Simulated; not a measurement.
# WS2: interstitial N, part 2 of 4

Aim: put interstitial N into a supercell of WS2 (P3m1 host), relax it, and see where its spin, its levels and any extra charge sit.

DFT PBE, scalar-relativistic, plane waves, PAW. The steps go on from the part before.

## 3. Relaxing the defect cell

Atoms within 3.2 Å of the site are nudged at random by about 0.03 Å, and the nearest get small starting moments, so that symmetry and spin can break.

Input file input.yaml:

```yaml
crystal:
  lattice:
    - [-3.182954, -5.513038, 0.0]
    - [3.182954, -5.513038, 0.0]
    - [-1.591477, -2.756519, 28.532218]
  atoms:
    - { symbol: W, position: [0.837023, 0.666667, 0.659287] }
    - { symbol: W, position: [0.337023, 0.666667, 0.659287] }
    - { symbol: W, position: [0.837023, 0.166667, 0.659287] }
    - { symbol: W, position: [0.337023, 0.166667, 0.659287] }
    - { symbol: W, position: [0.890566, 0.333334, 0.885534] }
    - { symbol: W, position: [0.390566, 0.333334, 0.885534] }
    - { symbol: W, position: [0.890566, 0.833334, 0.885534] }
    - { symbol: W, position: [0.390566, 0.833334, 0.885534] }
    - { symbol: W, position: [0.616152, 0.333334, 0.434362] }
    - { symbol: W, position: [0.116152, 0.333334, 0.434362] }
    - { symbol: W, position: [0.616152, 0.833334, 0.434362] }
    - { symbol: W, position: [0.116152, 0.833334, 0.434362] }
    - { symbol: S, position: [0.696574, 0.666666, 0.940186] }
    - { symbol: S, position: [0.196574, 0.666666, 0.940186] }
    - { symbol: S, position: [0.696574, 0.166666, 0.940186] }
    - { symbol: S, position: [0.196574, 0.166666, 0.940186] }
    - { symbol: S, position: [0.922151, 0.666667, 0.489031] }
    - { symbol: S, position: [0.422151, 0.666667, 0.489031] }
    - { symbol: S, position: [0.922151, 0.166667, 0.489031] }
    - { symbol: S, position: [0.422151, 0.166667, 0.489031] }
    - { symbol: S, position: [0.976357, 0.333334, 0.713952] }
    - { symbol: S, position: [0.476357, 0.333334, 0.713952] }
    - { symbol: S, position: [0.976357, 0.833334, 0.713952] }
    - { symbol: S, position: [0.476357, 0.833334, 0.713952] }
    - { symbol: S, position: [0.751243, 0.666666, 0.830848] }
    - { symbol: S, position: [0.251243, 0.666666, 0.830848] }
    - { symbol: S, position: [0.751243, 0.166666, 0.830848] }
    - { symbol: S, position: [0.251243, 0.166666, 0.830848] }
    - { symbol: S, position: [0.9790381321, 0.6655360612, 0.380421743], spin: 0.5 }
    - { symbol: S, position: [0.4702825144, 0.6654583397, 0.3807489431], spin: 0.5 }
    - { symbol: S, position: [0.976812, 0.166666, 0.37971] }
    - { symbol: S, position: [0.4899683068, 0.1605112875, 0.3779862608], spin: 0.5 }
    - { symbol: S, position: [0.531021, 0.333333, 0.604625] }
    - { symbol: S, position: [0.031021, 0.333333, 0.604625] }
    - { symbol: S, position: [0.531021, 0.833333, 0.604625] }
    - { symbol: S, position: [0.031021, 0.833333, 0.604625] }
    - { symbol: "N", position: [0.2503776305, 0.5859069906, 0.3324248034], spin: 0.5 }
magnetization:
  spin_polarized: true
basis:
  ecutwfc: 420
  fft_grid_basis: typed
kpoints:
  mp_grid: { grid: [2, 2, 2] }
hamiltonian:
  xc: pbe
  pseudopotentials: { kind: paw }
scf:
  occupations: { method: gaussian, width: 0.05 }
output:
  forces: true
  stress: false
  eigenvalues: false
  bader: false
  write_density: false
  volumetric_format: npy
  populations: true
relax:
  adjacent_minimum: "off"
  max_steps: 30
  f_tol: 0.05
```

Launch:

```
$ dft run input.yaml --threads 4 --pin off --max-ram 10240MiB --backend cpu --events-out ev --progress --plain --runs-dir out
```

Log:

```text
settings of this run that can trade accuracy for cost: output.eigenvalues: false. Do not mix this run's numbers with those of runs without the same settings; the input reference describes each key
Warning: RAYON_NUM_THREADS=4 ignored (pool sized by the plan → 4); use --threads N
Engine: dft, x86_64-unknown-linux-gnu
Pseudopotentials: kind: paw
Pseudopotential: W, paw, valence charge 14, recommended cutoff 420 eV (normal), W.paw
Pseudopotential: S, paw, valence charge 6, recommended cutoff 420 eV (normal), S.paw
Pseudopotential: N, paw, valence charge 5, recommended cutoff 420 eV (normal), N.paw
Functional definition: PBE
  parameter kappa = 0.804
  parameter beta = 0.06672455060314922
  exchange = pbe_x(kappa = kappa, mu = beta*pi^2/3)
  correlation = pbe_c(beta = beta)
Crystal: 37 atoms, lattice volume = 1001.352 Å³
Basis set: ecut = 420 eV, 19635 PW (Γ), exchange–correlation on 90×90×384 points (8 copies of the dense FFT grid, shifted against one another)
Bands: 197, of which v1, the nominal top of the filled ones, is band 159 counted from 1 (158 counted from 0)
Symmetry: 1 space group operations
Space group: P1 (ITA 1), of the structure as read, at distance tolerance 1.0e-4 Å
Magnetic group: BNS 1.1 (UNI 1), of the structure as read, at distance tolerance 1.0e-4 Å
k-points: 8
Non-local potential: W, projectors of the file, l = 0: 3, l = 1: 2, l = 2: 2, l = 3: 1
Non-local potential: S, projectors of the file, l = 0: 2, l = 1: 2, l = 2: 2
Non-local potential: N, projectors of the file, l = 0: 2, l = 1: 2, l = 2: 1
PAW form: soft (Blöchl's): semilocal exchange-correlation on the pseudo side does not see the compensation charge
PAW one-centre angular grid: W, 590 points (default); XC on 64 Gauss nodes
PAW one-centre angular grid: S, 110 points (default); XC on 64 Gauss nodes
PAW one-centre angular grid: N, 110 points (default); XC on 64 Gauss nodes
Starting moments: Σ|m| = 2 μB on 4 of 37 sites
Initial wavefunctions: pseudopotential atomic-orbital guess
Functional: x = pbe(κ = 0.804, μ = 0.2195149727645171), c = pbe(β = 0.06672455060314922)
SCF iter   1: F=—  HF=-146677.773785 eV  |F-HF|=—  |Δ(HF+E_count)|=         —  Δρ=2.06e-2 (↑2.06e-2 ↓2.02e-2)  dr2=1.64e1  dr2_m=2.90e-1  M=1.000 μB ∫|m|=1.173 μB  β_m=0.30  ethr=3.10e-3  ⟨swp⟩=7.4  Hψ=14007  notcnv=0
Mixer restart at iter 1: flushing history
preconditioner: auto → Resta (q_TF=auto, 2.252 Å⁻¹)  ε∞=5.0  [insulator: Δε(μ)=0.156 eV  Ē_g=8.691 eV  σ=0.050 eV  W_gap=0.97  n_scr=184 (ndim 8)  ℏωp=17.4 eV  f_vac=0.318  D(μ)=0.57/eV (n_scr^D=2)  ε∞_Penn≈5.0  vacuum switching on, ρ_ref=5.5e-3 e/Å³]
spin=Collinear: Resta preconditioning applied to the charge; magnetization (m = ρ↑ − ρ↓) channel mixes plain (no charge-response kernel on spin).
SCF iter   2: F=—  HF=-146676.177733 eV  |F-HF|=—  |Δ(HF+E_count)|=    1.60e0  Δρ=1.35e-2 (↑1.35e-2 ↓1.35e-2)  dr2=6.80e0  dr2_m=1.69e-1  M=1.000 μB ∫|m|=1.153 μB  β_m=0.52  ethr=3.10e-3  ⟨swp⟩=3.0  Hψ=5172  notcnv=0  defer=510
SCF iter   3: F=—  HF=-146675.725092 eV  |F-HF|=—  |Δ(HF+E_count)|=   4.53e-1  Δρ=4.77e-3 (↑4.40e-3 ↓4.77e-3)  dr2=6.33e-1  dr2_m=2.62e-2  M=1.000 μB ∫|m|=1.135 μB  β_m=0.58  ethr=2.15e-3  ⟨swp⟩=2.5  Hψ=4702  notcnv=0  defer=510
SCF iter   4: F=—  HF=-146675.776534 eV  |F-HF|=—  |Δ(HF+E_count)|=   5.14e-2  Δρ=1.48e-3 (↑1.27e-3 ↓1.48e-3)  dr2=7.48e-2  dr2_m=4.20e-3  M=1.001 μB ∫|m|=1.156 μB  β_m=0.74  ethr=2.00e-4  ⟨swp⟩=3.0  Hψ=5468  notcnv=0  defer=520
SCF iter   5: F=—  HF=-146675.801076 eV  |F-HF|=—  |Δ(HF+E_count)|=         —  Δρ=7.77e-4 (↑7.77e-4 ↓7.52e-4)  dr2=5.46e-2  dr2_m=1.47e-3  M=1.002 μB ∫|m|=1.182 μB  β_m=0.74  ethr=2.36e-5  ⟨swp⟩=2.5  Hψ=5024  notcnv=0  defer=520
SCF iter   6: F=—  HF=-146675.805795 eV  |F-HF|=—  |Δ(HF+E_count)|=   4.72e-3  Δρ=8.52e-4 (↑6.85e-4 ↓8.52e-4)  dr2=5.12e-2  dr2_m=1.33e-3  M=1.003 μB ∫|m|=1.205 μB  β_m=0.58  ethr=1.72e-5  ⟨swp⟩=2.3  Hψ=5599  notcnv=0  defer=520
SCF iter   7: F=—  HF=-146675.800882 eV  |F-HF|=—  |Δ(HF+E_count)|=   4.91e-3  Δρ=4.74e-4 (↑3.45e-4 ↓4.74e-4)  dr2=5.20e-3  dr2_m=1.09e-3  M=1.002 μB ∫|m|=1.211 μB  β_m=0.79  ethr=1.62e-5  ⟨swp⟩=2.0  Hψ=3985  notcnv=0  defer=520
SCF iter   8: F=—  HF=-146675.802258 eV  |F-HF|=—  |Δ(HF+E_count)|=   1.38e-3  Δρ=4.28e-4 (↑3.04e-4 ↓4.28e-4)  dr2=5.73e-3  dr2_m=9.02e-4  M=1.001 μB ∫|m|=1.237 μB  β_m=0.49  ethr=1.64e-6  ⟨swp⟩=3.0  Hψ=6496  notcnv=0  defer=520
SCF iter   9: F=—  HF=-146675.802694 eV  |F-HF|=—  |Δ(HF+E_count)|=   4.37e-4  Δρ=3.23e-4 (↑2.43e-4 ↓3.23e-4)  dr2=5.00e-4  dr2_m=6.79e-4  M=1.000 μB ∫|m|=1.257 μB  β_m=0.38  ethr=1.64e-6  ⟨swp⟩=2.0  Hψ=4980  notcnv=0  defer=520
SCF iter  10: F=—  HF=-146675.803404 eV  |F-HF|=—  |Δ(HF+E_count)|=   7.10e-4  Δρ=2.68e-4 (↑2.07e-4 ↓2.68e-4)  dr2=2.05e-4  dr2_m=4.87e-4  M=1.000 μB ∫|m|=1.280 μB  β_m=0.37  ethr=1.58e-7  ⟨swp⟩=3.4  Hψ=7287  notcnv=0  defer=520
SCF iter  11: F=—  HF=-146675.804089 eV  |F-HF|=—  |Δ(HF+E_count)|=   6.84e-4  Δρ=1.87e-4 (↑1.44e-4 ↓1.87e-4)  dr2=9.83e-5  dr2_m=2.31e-4  M=1.000 μB ∫|m|=1.311 μB  β_m=0.90  ethr=6.48e-8  ⟨swp⟩=4.0  Hψ=7488  notcnv=0  defer=520
SCF iter  12: F=—  HF=-146675.804506 eV  |F-HF|=—  |Δ(HF+E_count)|=   4.17e-4  Δρ=9.85e-5 (↑7.73e-5 ↓9.85e-5)  dr2=1.27e-4  dr2_m=5.62e-5  M=1.000 μB ∫|m|=1.379 μB  β_m=0.86  ethr=3.10e-8  ⟨swp⟩=5.2  Hψ=9288  notcnv=0  defer=520
SCF iter  13: F=—  HF=-146675.804567 eV  |F-HF|=—  |Δ(HF+E_count)|=   6.05e-5  Δρ=2.27e-5 (↑1.45e-5 ↓2.27e-5)  dr2=1.23e-5  dr2_m=1.71e-6  M=1.000 μB ∫|m|=1.360 μB  β_m=0.86  ethr=3.10e-8  ⟨swp⟩=4.0  Hψ=7344  notcnv=0  defer=520
SCF iter  14: F=-146675.804565 eV  HF=-146675.804566 eV  |F-HF|=1.56e-6  |Δ(HF+E_count)|=   3.74e-7  Δρ=1.15e-5 (↑9.73e-6 ↓1.15e-5)  dr2=2.68e-6  dr2_m=7.22e-7  M=1.000 μB ∫|m|=1.357 μB  ethr=3.90e-9  ⟨swp⟩=1.9  Hψ=9636  notcnv=0
SCF 1 converged in 14 iterations: F = -146675.804565 eV  dr2 = 2.68e-6
relax step   1: F+E_penalty+E_count = -146675.80456477 eV  Δ(F+E_penalty+E_count) = +0.000e0 eV  max|allowed force component| = 2.455e0 eV/Å  Δτ_max = 0.0000 Å  (14 SCF iters, dr2 threshold 6.25e-5 eV, accepted)
[... from here on, the SCF cycles and remarks between the steps are left out ...]
relax step   2: F+E_penalty+E_count = -146676.32355621 eV  Δ(F+E_penalty+E_count) = -5.190e-1 eV  max|allowed force component| = 2.048e0 eV/Å  Δτ_max = 0.1989 Å  (9 SCF iters, dr2 threshold 1.00e-4 eV, accepted)
relax step   3: F+E_penalty+E_count = -146676.86543044 eV  Δ(F+E_penalty+E_count) = -5.419e-1 eV  max|allowed force component| = 1.985e0 eV/Å  Δτ_max = 0.2000 Å  (8 SCF iters, dr2 threshold 1.00e-4 eV, accepted)
relax step   4: F+E_penalty+E_count = -146677.19312601 eV  Δ(F+E_penalty+E_count) = -3.277e-1 eV  max|allowed force component| = 1.977e0 eV/Å  Δτ_max = 0.2000 Å  (9 SCF iters, dr2 threshold 1.00e-4 eV, accepted)
relax step   5: F+E_penalty+E_count = -146677.54411298 eV  Δ(F+E_penalty+E_count) = -3.510e-1 eV  max|allowed force component| = 5.083e-1 eV/Å  Δτ_max = 0.1947 Å  (7 SCF iters, dr2 threshold 1.00e-4 eV, accepted)
relax step   6: F+E_penalty+E_count = -146677.68858341 eV  Δ(F+E_penalty+E_count) = -1.445e-1 eV  max|allowed force component| = 3.207e-1 eV/Å  Δτ_max = 0.2000 Å  (10 SCF iters, dr2 threshold 1.71e-5 eV, accepted)
relax step   7: F+E_penalty+E_count = -146677.77742630 eV  Δ(F+E_penalty+E_count) = -8.884e-2 eV  max|allowed force component| = 1.792e-1 eV/Å  Δτ_max = 0.2000 Å  (11 SCF iters, dr2 threshold 6.80e-6 eV, accepted)
relax step   8: F+E_penalty+E_count = -146677.82736860 eV  Δ(F+E_penalty+E_count) = -4.994e-2 eV  max|allowed force component| = 8.725e-2 eV/Å  Δτ_max = 0.2000 Å  (11 SCF iters, dr2 threshold 1.00e-5 eV, accepted)
relax step   9: F+E_penalty+E_count = -146677.85039123 eV  Δ(F+E_penalty+E_count) = -2.302e-2 eV  max|allowed force component| = 2.363e-1 eV/Å  Δτ_max = 0.1413 Å  (14 SCF iters, accepted)
relax step  10: F+E_penalty+E_count = -146677.87010135 eV  Δ(F+E_penalty+E_count) = -1.971e-2 eV  max|allowed force component| = 2.059e-1 eV/Å  Δτ_max = 0.1538 Å  (12 SCF iters, dr2 threshold 1.32e-5 eV, accepted)
relax step  11: F+E_penalty+E_count = -146677.88588559 eV  Δ(F+E_penalty+E_count) = -1.578e-2 eV  max|allowed force component| = 9.260e-2 eV/Å  Δτ_max = 0.1950 Å  (11 SCF iters, dr2 threshold 3.22e-5 eV, accepted)
relax step  12: F+E_penalty+E_count = -146677.89158177 eV  Δ(F+E_penalty+E_count) = -5.696e-3 eV  max|allowed force component| = 4.410e-2 eV/Å  Δτ_max = 0.1863 Å  (16 SCF iters, accepted)
relax step  13: F+E_penalty+E_count = -146677.89304718 eV  Δ(F+E_penalty+E_count) = -1.465e-3 eV  max|allowed force component| = 3.095e-2 eV/Å  Δτ_max = 0.0981 Å  (15 SCF iters, accepted)
SCF converged after 15 iterations
Magnetization: 0.9986 μB (158.9993 up, 158.0007 down)
Absolute magnetization: 1.1504 μB (∫|ρ↑−ρ↓|, with the PAW one-centre terms)
Spin contamination: 0.0093 ħ² per cell (⟨S²⟩ above its minimum at these occupations)
Per-site moments (μB) at R_I (Å): [(6.626857332684418e-6, 0.9969343386696571), (9.211307811649111e-7, 0.996931920182921), (5.768530410549557e-7, 0.9969316788296051), (-3.57622821390764e-6, 0.9969322978429733), (9.739669172377086e-7, 0.996939338625275), (9.95812140648704e-7, 0.9969393769724649), (1.0070777029401592e-6, 0.9969397036813601), (9.63832304071379e-7, 0.9969393278931207), (0.012135022424914224, 0.9963616245949736), (0.010778831743629367, 0.9931615116931916), (0.0015963590391249915, 0.993771251126032), (0.12825499199248858, 0.994318479072424), (8.665010506939714e-8, 0.9969787192689983), (9.488280200214849e-8, 0.9969786082958301), (7.55413950057267e-8, 0.9969786577592201), (6.856786886530879e-8, 0.9969784923368796), (-0.0019170411295417742, 0.9954946022559804), (0.0066596543833335265, 0.9954911626757817), (0.005318360373523952, 0.9965167105614869), (0.015719355754854666, 0.9931615116931916), (8.098232448543279e-7, 0.9970214396574555), (-3.4546579154165027e-7, 0.9970220785809063), (1.754482280092516e-7, 0.9970196671608711), (7.217830046819547e-7, 0.997018983183561), (1.6093611658819323e-7, 0.9969394625335704), (1.8298951773693933e-7, 0.9969393278931207), (1.721699416091014e-7, 0.996939338625275), (1.7120222559715248e-7, 0.9969394982412552), (-0.0003199711218821456, 0.6361639521019019), (0.002117982345917616, 0.994318479072424), (0.001529668054472867, 0.995505094816918), (0.006878053044434313, 0.9948184108700161), (2.39362471979806e-6, 0.996931920182921), (6.940799096260157e-7, 0.9969344150371986), (-1.2842441339994556e-7, 0.9969363929897795), (7.730920165116907e-6, 0.9969316788296051), (0.3689972310307293, 0.6361639521019019)]
Free energy (F): -146677.893047 eV
Harris-Foulkes:  -146677.893047 eV  (|F-HF|=4.02e-8)
Internal energy: -146677.892739 eV  (E = F + TS)
E sigma→0 (E₀):  -146677.892893 eV
Entropy (-TS):   -0.000308 eV (-0.008 meV/atom)
Fermi energy:    5.272641 eV
--- Per-component energies (eV) ---
  E_band       = -4158.667104
  E_kinetic    = 8111.990811
  E_local      = -101527.426040  (includes V_loc(G=0)·N_el)
  E_nonlocal   = 734.613429
  E_hartree    = 47604.809355
  E_xc         = -5599.643048
  E_vxc        = -5048.049279  (∫ρ·V_xc dr)
  E_paw        = -117283.894135  (= ΣΔE_a)
  E_vpaw       = -1639.418020  (= ΣTr[D̂ρ^β])
  E_aug_tail   = -0.000626  (compensation charges beyond the density's cutoff)
  E_ewald      = 21281.657515
  E_smearing   = -0.000308  (= −TS)
  E_closure    = -0.000000  (closes the sum)
  Σ components = -146677.893047   (vs F -146677.893047, Δ=0.00e0)
--- Forces (eV/Å), atoms counted from 1 ---
  atom   1  W     -0.00013803    -0.00014415     0.00026004
  atom   2  W      0.00019341     0.00018028    -0.00003773
  atom   3  W     -0.00011235     0.00000270     0.00027771
  atom   4  W      0.00019867     0.00006753    -0.00013293
  atom   5  W     -0.00002117    -0.00002017    -0.00022728
  atom   6  W     -0.00002548    -0.00002141    -0.00022413
  atom   7  W     -0.00002295    -0.00001787    -0.00022972
  atom   8  W     -0.00002725    -0.00002152    -0.00022166
  atom   9  W     -0.00912175     0.00049816     0.00440039
  atom  10  W      0.00703792     0.02042552    -0.00149509
  atom  11  W      0.01460964    -0.00669744     0.00826075
  atom  12  W      0.03095306    -0.01981690    -0.00844557
  atom  13  S     -0.00001500    -0.00001656     0.00034878
  atom  14  S     -0.00000631    -0.00000923     0.00035373
  atom  15  S     -0.00001982    -0.00001144     0.00035137
  atom  16  S     -0.00001107    -0.00000893     0.00035838
  atom  17  S     -0.00252965     0.00185860    -0.00111918
  atom  18  S     -0.00522466    -0.00012740     0.00241679
  atom  19  S     -0.00119027    -0.00080599    -0.00038918
  atom  20  S     -0.00337141    -0.00394939    -0.00189806
  atom  21  S      0.00017202     0.00014963    -0.00049151
  atom  22  S     -0.00001088     0.00002359    -0.00048946
  atom  23  S      0.00019860     0.00012317    -0.00035697
  atom  24  S      0.00003170     0.00003662    -0.00058438
  atom  25  S     -0.00003584    -0.00002982     0.00049986
  atom  26  S     -0.00002288    -0.00002147     0.00050311
  atom  27  S     -0.00004100    -0.00002582     0.00050131
  atom  28  S     -0.00002811    -0.00001914     0.00050159
  atom  29  S     -0.01190763     0.00246279     0.01245987
  atom  30  S     -0.00355984     0.00295260    -0.00301210
  atom  31  S     -0.00488950     0.00219428     0.00246459
  atom  32  S     -0.00911447    -0.00663084    -0.00677431
  atom  33  S     -0.00010506    -0.00009842     0.00065056
  atom  34  S     -0.00008443    -0.00001922     0.00032969
  atom  35  S     -0.00007349    -0.00003909     0.00042439
  atom  36  S     -0.00006081    -0.00008102     0.00044365
  atom  37  N     -0.00162500     0.00766885    -0.00970857
  max |Σ_I F_I| component: 3.13e-5 eV/Å
--- Relaxed structure (13 steps of the walk, 13 accepted, 0 SCFs on fresh bases) ---
  F+E_penalty+E_count = -146677.89304718 eV   max|allowed force component| = 3.095e-2 eV/Å
  atoms:
    - { symbol: W, position: [0.844589841352257, 0.6635803937636477, 0.6608486978984233] }
    - { symbol: W, position: [0.34459246059851467, 0.6635769006199581, 0.6608474528355028] }
    - { symbol: W, position: [0.8445888259171832, 0.1635794543348078, 0.660846921265335] }
    - { symbol: W, position: [0.34459396732736697, 0.16357929074796446, 0.6608469639732221] }
    - { symbol: W, position: [0.8747015889068415, 0.3324590291405233, 0.9216298190717575] }
    - { symbol: W, position: [0.3747014562685814, 0.3324594306186043, 0.9216297809930984] }
    - { symbol: W, position: [0.8747019879904567, 0.832458914756562, 0.9216297865147339] }
    - { symbol: W, position: [0.37470140003752306, 0.8324588822722317, 0.921629791064815] }
    - { symbol: W, position: [0.6421321568240548, 0.3289044535530885, 0.39992013927485737] }
    - { symbol: W, position: [0.1483885440059469, 0.32374035122846206, 0.4004834976386728] }
    - { symbol: W, position: [0.6366469449249558, 0.8348249368387255, 0.4005175043291606] }
    - { symbol: W, position: [0.1455364051578162, 0.8309898133074038, 0.3998849581327916] }
    - { symbol: S, position: [0.680524318758237, 0.6657926453687681, 0.976650094607074] }
    - { symbol: S, position: [0.18052444837217624, 0.6657924416617856, 0.9766501701521958] }
    - { symbol: S, position: [0.6805242685746642, 0.16579250133246903, 0.9766500989306746] }
    - { symbol: S, position: [0.1805246071583334, 0.16579245545103038, 0.976650075719762] }
    - { symbol: S, position: [0.9495675487302755, 0.663092672678929, 0.4539102920629165] }
    - { symbol: S, position: [0.448111455424327, 0.6616010880008988, 0.45537870009236847] }
    - { symbol: S, position: [0.9476738897463596, 0.1622755090363931, 0.4552959006881781] }
    - { symbol: S, position: [0.44972352538354715, 0.16439368172435037, 0.45594992790063193] }
    - { symbol: S, position: [0.9837495642549479, 0.33024165250748494, 0.7158733070210329] }
    - { symbol: S, position: [0.48374503894591575, 0.33024512254595517, 0.7158737203751625] }
    - { symbol: S, position: [0.9837486473227717, 0.8302463220971327, 0.7158736448622368] }
    - { symbol: S, position: [0.483742464294215, 0.8302477278257937, 0.7158738802960262] }
    - { symbol: S, position: [0.7355425736561223, 0.6657923084765742, 0.8666146981190495] }
    - { symbol: S, position: [0.23554279002998713, 0.6657922999980835, 0.8666145784980961] }
    - { symbol: S, position: [0.7355425700452924, 0.16579247380131257, 0.8666146828581454] }
    - { symbol: S, position: [0.23554263015017984, 0.1657923739087534, 0.866614688740649] }
    - { symbol: S, position: [0.9997271228336431, 0.6603678435517157, 0.34556332322775424] }
    - { symbol: S, position: [0.5045756962690481, 0.6629511962025124, 0.34480044636467033] }
    - { symbol: S, position: [1.0041571429131815, 0.1634158611859644, 0.3448556533102915] }
    - { symbol: S, position: [0.5042221686899931, 0.16317951028660765, 0.3445300643206648] }
    - { symbol: S, position: [0.5387642337756429, 0.3302478009890397, 0.605832373079049] }
    - { symbol: S, position: [0.03876034208019946, 0.33025116754132217, 0.6058331537862545] }
    - { symbol: S, position: [0.5387681609248859, 0.8302426077438004, 0.6058329288931308] }
    - { symbol: S, position: [0.038762713616550426, 0.8302441885947938, 0.6058332679188575] }
    - { symbol: N, position: [0.03888308253800615, 0.6718873753065486, 0.2917067654827556] }
--- Löwdin populations: 37 sites ---
  site symbol       q [e]    m [muB]
     0      W     13.5291     0.0000
     1      W     13.5291     0.0000
     2      W     13.5291     0.0000
     3      W     13.5291    -0.0000
     4      W     13.5290     0.0000
     5      W     13.5290     0.0000
     6      W     13.5290     0.0000
     7      W     13.5290     0.0000
     8      W     13.5260     0.0149
     9      W     13.5904     0.0164
    10      W     13.5930     0.0022
    11      W     13.5612     0.1974
    12      S      6.1107     0.0000
    13      S      6.1106     0.0000
    14      S      6.1107     0.0000
    15      S      6.1107     0.0000
    16      S      6.1072    -0.0025
    17      S      6.1187     0.0119
    18      S      6.1213     0.0096
    19      S      6.1058     0.0258
    20      S      6.1117     0.0000
    21      S      6.1117    -0.0000
    22      S      6.1117     0.0000
    23      S      6.1117     0.0000
    24      S      6.1210     0.0000
    25      S      6.1210     0.0000
    26      S      6.1210     0.0000
    27      S      6.1210     0.0000
    28      S      5.3162    -0.0364
    29      S      6.0917     0.0041
    30      S      6.0945     0.0032
    31      S      6.0748     0.0100
    32      S      6.1207     0.0000
    33      S      6.1209    -0.0000
    34      S      6.1210    -0.0000
    35      S      6.1208     0.0000
    36      N      5.5599     0.7034
  spilling = 0.009623 (of n_electrons = 317.000000)
settings of this run that can trade accuracy for cost: output.eigenvalues: false. Do not mix this run's numbers with those of runs without the same settings; the input reference describes each key
```

Run time: 6.1 min. Hardware: 4 threads of AMD EPYC 9R45 (Zen 5), shared host; peak memory 5.3 GiB.

| step | energy from step 1 (eV) | largest force component (eV/Å) |
| --- | --- | --- |
| 1 | 0.000 | 2.455 |
| 2 | -0.519 | 2.048 |
| 3 | -1.061 | 1.985 |
| 4 | -1.389 | 1.977 |
| 5 | -1.740 | 0.508 |
| 6 | -1.884 | 0.321 |
| 7 | -1.973 | 0.179 |
| 8 | -2.023 | 0.087 |
| 9 | -2.046 | 0.236 |
| 10 | -2.066 | 0.206 |
| 11 | -2.081 | 0.093 |
| 12 | -2.087 | 0.044 |
| 13 | -2.088 | 0.031 |

[end of part 2 of 4]
